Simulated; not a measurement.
# FH4NSSi: reading failed and doubtful runs

Aim: try 3 inputs for FH4NSSi as typed, read how each ends, and find what has to change.

Method: the settings change from run to run; program: unnamed code, Gaussian basis.

### Step 1. The relaxed structure

The geometry comes from an earlier relaxation with PBE0-D4 in a triple-zeta def2 set; it is a stationary point, not always the lowest conformer.

8 atoms, charge 0, spin multiplicity 1.

Atoms are counted from 1 here; the program's logs count them from 0.

Bond lengths: N1–Si2 1.688 Å, N1–H5 1.006 Å, N1–H6 1.006 Å, Si2–F3 1.602 Å, Si2–S4 2.122 Å, Si2–H7 1.477 Å, S4–H8 1.344 Å. Angles: Si2–N1–H5 122.0°, Si2–N1–H6 122.7°, H5–N1–H6 112.8°, N1–Si2–F3 115.9°, N1–Si2–S4 106.2°, N1–Si2–H7 108.1°, F3–Si2–S4 106.4°, F3–Si2–H7 105.1°, S4–Si2–H7 115.5°, Si2–S4–H8 93.8°.

### Step 2. Input 1

in.yaml reads:

```yaml
crystal:
  periodic: [false, false, false]
  atoms:
    - {symbol: N, position_ang: [-0.541267, 0.669143, 0.288530]}
    - {symbol: Si, position_ang: [0.262853, -0.091006, 0.129779]}
    - {symbol: F, position_ang: [1.192991, 0.280373, -0.314294]}
    - {symbol: S, position_ang: [-0.228751, -0.982821, -0.660684]}
    - {symbol: H, position_ang: [-0.595698, 1.071539, 0.862922]}
    - {symbol: H, position_ang: [-1.019599, 0.900764, -0.251603]}
    - {symbol: H, position_ang: [0.553318, -0.357748, 0.932702]}
    - {symbol: H, position_ang: [0.630187, -1.353445, -0.937181]}
basis:
  gaussian: {orbitals: cc-pVTZ-DK, fitting: {mean_field: def2-universal-jkfit}}
total_charge: 1
magnetization: {spin_polarized: true, initial_magnetization: 1}
hamiltonian: {xc: {name: r2SCANh}}
```

Command:

```
$ dft run in.yaml --threads 2 --pin off --events-out ev --progress --plain --max-ram 4352MiB
```

Output:

```text
Functional definition: r2SCANh
  name "r2SCANh"
  cite "Bursch, Neugebauer, Ehlert & Grimme, J. Chem. Phys. 156, 134105 (2022) doi:10.1063/5.0086040"
  cite "Furness, Kaplan, Ning, Perdew & Sun, J. Phys. Chem. Lett. 11, 8208 (2020) doi:10.1021/acs.jpclett.0c02405"
  cite "Furness, Kaplan, Ning, Perdew & Sun, J. Phys. Chem. Lett. 11, 9248 (2020) doi:10.1021/acs.jpclett.0c03077"
  parent r2scan
  parameter a = 0.1
  parameter k0 = 0.174
  parameter k1 = 0.065
  parameter a1 = 4.9479
  exchange = (1 - a)*r2scan_x(k0 = k0, k1 = k1, a1 = a1) + a*exact_x
  correlation = r2scan_c
482 factors; integrals over basis functions are off by at most 8.5e-1 eV
mean field evaluation 1: about -22913.6282 eV, gradient 1.1e2 eV
mean field evaluation 2: about -22800.4133 eV, gradient 1.8e2 eV
mean field evaluation 4: about -22948.6739 eV, gradient 1.7e1 eV
mean field evaluation 8: about -22950.0091 eV, gradient 2.7e-1 eV
mean field evaluation 16: about -22950.0107 eV, gradient 6.4e-3 eV
mean field evaluation 32: about -22949.4317 eV, gradient 6.0e-1 eV
mean field -22950.01065169 eV, -843.3973353737 hartree, gradient 3.2e-5 eV, S^2 0.756249; 3 other end points of the search recorded, 0 dependent functions left out
reference -22950.01066037 eV, -843.3973356926 hartree; 25, 24 occupied and 159, 160 virtual orbitals, 482 factors
Total energy: -22950.01066037 eV, -843.3973356926 hartree
Relativity: scalar
```

Run time: 17 s. Hardware: 2 threads of Arm Neoverse V2, shared host; peak memory 0.38 GiB.

What is wrong: The run converged, but a converged run isn't a right one. The geometry is squeezed well below its size. The shortest distance is 0.70 Å (N1–H5), against 1.01 Å in the relaxed molecule. It also asks for charge 1 and multiplicity 2, another species or state than the molecule above. Its energy is no property of the relaxed molecule. Fix: use the relaxed coordinates, and set charge and spin to those of the species named.

### Step 3. Input 2

in.yaml reads:

```yaml
crystal:
  periodic: [false, false, false]
  atoms:
    - {symbol: N, position_ang: [-0.811848, 1.035090, 0.375544]}
    - {symbol: Si, position_ang: [0.366355, -0.062859, 0.308932]}
    - {symbol: F, position_ang: [1.621420, 0.591797, -0.434602]}
    - {symbol: S, position_ang: [-0.366244, -1.635852, -1.258062]}
    - {symbol: H, position_ang: [-0.888264, 1.496511, 1.332710]}
    - {symbol: H, position_ang: [-1.485188, 1.162065, -0.285872]}
    - {symbol: H, position_ang: [0.908811, -0.454056, 1.720412]}
    - {symbol: H, position_ang: [0.909490, -1.934966, -1.517025]}
basis:
  gaussian: {orbitals: "6-31++G**", fitting: {mean_field: cc-pVTZ-jkfit}, nuclear_model: gaussian}
total_charge: 1
magnetization: {spin_polarized: true, initial_magnetization: 1}
hamiltonian: {xc: {name: SPW92}}
accuracy: high
relax: {f_tol: 0.001, max_steps: 2}
```

The command is unchanged.

Output:

```text
Functional definition: SPW92
  name "SPW92"
  cite "Dirac, Proc. Camb. Phil. Soc. 26, 376 (1930) doi:10.1017/S0305004100016108"
  cite "Slater, Phys. Rev. 81, 385 (1951) doi:10.1103/PhysRev.81.385"
  cite "Perdew & Wang, Phys. Rev. B 45, 13244 (1992) doi:10.1103/PhysRevB.45.13244"
  exchange = slater_x
  correlation = pw_c
520 factors; integrals over basis functions are off by at most 2.8e-1 eV
mean field evaluation 1: about -22855.6998 eV, gradient 7.7e1 eV
mean field evaluation 2: about -22630.1693 eV, gradient 2.0e2 eV
mean field evaluation 4: about -22867.4053 eV, gradient 4.3e1 eV
mean field evaluation 8: about -22874.3199 eV, gradient 2.0e1 eV
mean field evaluation 16: about -22878.4645 eV, gradient 3.1e-2 eV
mean field evaluation 32: about -22878.3761 eV, gradient 1.2e-1 eV
mean field -22878.46448885 eV, -840.7680623851 hartree, gradient 8.2e-8 eV, S^2 0.751994; 3 other end points of the search recorded, 0 dependent functions left out
the calculation of the forces begins
reference -22878.46449822 eV, -840.7680627296 hartree; 25, 24 occupied and 83, 84 virtual orbitals, 520 factors
relax step   1: F+E_penalty+E_count = -22878.46448885 eV  Δ(F+E_penalty+E_count) = +0.000e0 eV  max|allowed force component| = 4.397e0 eV/Å  Δτ_max = 0.0000 Å  (126 SCF iters, accepted)
these checks for a lower state are left out or cut short: starts, cluster_reference, orbital_swaps, neighbouring_geometries, increment
520 factors; integrals over basis functions are off by at most 2.6e-1 eV
mean field -22879.08119084 eV, -840.7907257653 hartree, gradient 3.1e-8 eV, S^2 0.752016; 1 other end points of the search recorded, 0 dependent functions left out
the calculation of the forces begins
reference -22879.08120024 eV, -840.7907261104 hartree; 25, 24 occupied and 83, 84 virtual orbitals, 520 factors
relax step   2: F+E_penalty+E_count = -22879.08119084 eV  Δ(F+E_penalty+E_count) = -6.167e-1 eV  max|allowed force component| = 1.800e0 eV/Å  Δτ_max = 0.1948 Å  (78 SCF iters, accepted)
Error: geometry relaxation did not converge after 2 steps: max|allowed force component| = 1.80e0 eV/Å (threshold 1.0e-3). Raise `relax.max_steps` over both its present limit and 2, loosen `relax.f_tol`, or start from a geometry closer to equilibrium. Where this run's directory can be resumed (`checkpoint.write`), a resume goes on for up to `relax.max_steps` more
```

Wall time 9.5 s (2 threads of Arm Neoverse V2, shared host).

Diagnosis: It stopped unconverged. The relaxation is allowed too few steps for its threshold. The start was also shaken off the relaxed geometry, so there is far to go. It also asks for charge 1 and multiplicity 2, another species or state than the molecule above. Fix: raise relax.max_steps, and set charge and spin to those of the species named.

### Step 4. Input 3

in.yaml reads:

```yaml
crystal:
  periodic: [false, false, false]
  atoms:
    - {symbol: N, position_ang: [-0.902111, 0.955918, 0.412186]}
    - {symbol: Si, position_ang: [0.375505, -0.130009, 0.216298]}
    - {symbol: F, position_ang: [1.704272, 0.467288, -0.448992]}
    - {symbol: S, position_ang: [-0.326787, -1.638034, -1.101140]}
    - {symbol: H, position_ang: [-0.992831, 1.530770, 1.232746]}
    - {symbol: H, position_ang: [-1.456570, 1.286806, -0.359432]}
    - {symbol: H, position_ang: [0.790455, -0.596246, 1.554503]}
    - {symbol: H, position_ang: [0.900267, -1.933492, -1.561969]}
basis:
  gaussian: {orbitals: cc-pVTZ-DK, fitting: {mean_field: def2-universal-jkfit}}
total_charge: 1
magnetization: {spin_polarized: true, initial_magnetization: 1}
hamiltonian: {xc: {name: HF}}
correlation: {method: mp2, frozen_orbitals: {N: 9}}
scf: {lower_state_search: off}
output: {forces: true}
```

Launched as before.

Output:

```text
Functional definition: HF
  name "HF"
  cite "Fock, Z. Phys. 61, 126 (1930) doi:10.1007/BF01340294"
  parent pbe
  exchange = exact_x
  correlation = 0
these checks for a lower state are left out or cut short: starts, cluster_reference, orbital_swaps, neighbouring_geometries, increment
Error: "frozen_orbitals" has no count for Si
```

Wall time 0.05 s (2 threads of Arm Neoverse V2, shared host).

Diagnosis: The program refused the input. Frozen orbitals are typed for one element alone, and the program wants a count for each. It also asks for charge 1 and multiplicity 2, another species or state than the molecule above. Cure: leave frozen_orbitals out, or give every element a count that its core really has, and set charge and spin to those of the species named.

### Step 5. How the tries ended

```
input               level          ended                                                                                    cause    time
    1  r2SCANh/cc-pVTZ-DK      converged                                             the geometry is squeezed well below its size    17 s
    2     SPW92/6-31++G**  not converged                                the relaxation is allowed too few steps for its threshold   9.5 s
    3      MP2/cc-pVTZ-DK        refused  frozen orbitals are typed for one element alone, and the program wants a count for each  0.05 s
```

1 converged, 1 not converged, 1 refused. A refusal costs next to no computing time. The dangerous case is the input that converges on a wrong geometry, charge, spin, basis or grid: often only a look at the input shows it.
